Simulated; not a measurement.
# Mn2Ge: single point with PBE

The system is Mn2Ge.

```
Ge Mn
1.0
     0.00000    2.73096    2.73096
     2.73096    0.00000    2.73096
     2.73096    2.73096    0.00000
Ge Mn
1 2
Direct
  0.75000 0.75000 0.75000
  0.25000 0.25000 0.25000
  0.00000 0.00000 0.00000
```

The cell comes from a database or a generator and needn't be the stable form of this composition.

```
Program             : unnamed code
Task                : single point
Functional          : PBE
Potentials or basis : built-in PAW
Cutoff              : 420 eV (not typed: the program's choice for these potentials)
k mesh              : 8 × 8 × 8
Occupations         : fermi-dirac, width 0.05 eV
Spin                : collinear spin, ferromagnetic start
Starting moments    : [0.0, 5.5, 5.5] μB
```

The pressure is 7.9 GPa and the band gap on the k mesh is none (metal or under the smearing width). The net moment is 0.00 μB per cell. The absolute moment is 3.69 μB per cell and the site moments are Ge +0.03; Mn -1.68, +1.59 μB.

Levels at points of the mesh, in eV from the Fermi level:
Spin up:
```
             k point  band 20  band 21  band 22  band 23  band 24  band 25
  (0.00, 0.00, 0.00)    -0.56    -0.56    -0.56     1.29     1.29     4.76
 (0.00, 0.00, -0.50)    -1.87    -0.25    -0.25     1.06     1.06     1.26
(0.00, -0.50, -0.50)    -1.43    -0.99    -0.99     0.26     0.98     1.27
```
Spin down:
| k point | band 19 | band 20 | band 21 | band 22 | band 23 | band 24 | band 25 | band 26 |
| --- | --- | --- | --- | --- | --- | --- | --- | --- |
| (0.00, 0.00, 0.00) | -2.54 | -1.50 | -1.50 | -1.50 | 1.34 | 1.34 | 5.16 | 5.32 |
| (0.00, 0.00, -0.50) | -2.07 | -1.84 | 0.10 | 0.10 | 0.76 | 0.76 | 0.95 | 4.17 |
| (0.00, -0.50, -0.50) | -2.05 | -1.55 | -1.17 | -1.17 | -0.20 | 0.43 | 1.04 | 1.04 |

Wall time 13 s on 2 threads of Intel(R) Xeon(R) Processor @ 2.70GHz, with other jobs on the host, peak memory 0.43 GiB.

Caveat: the starting moments weren't kept.
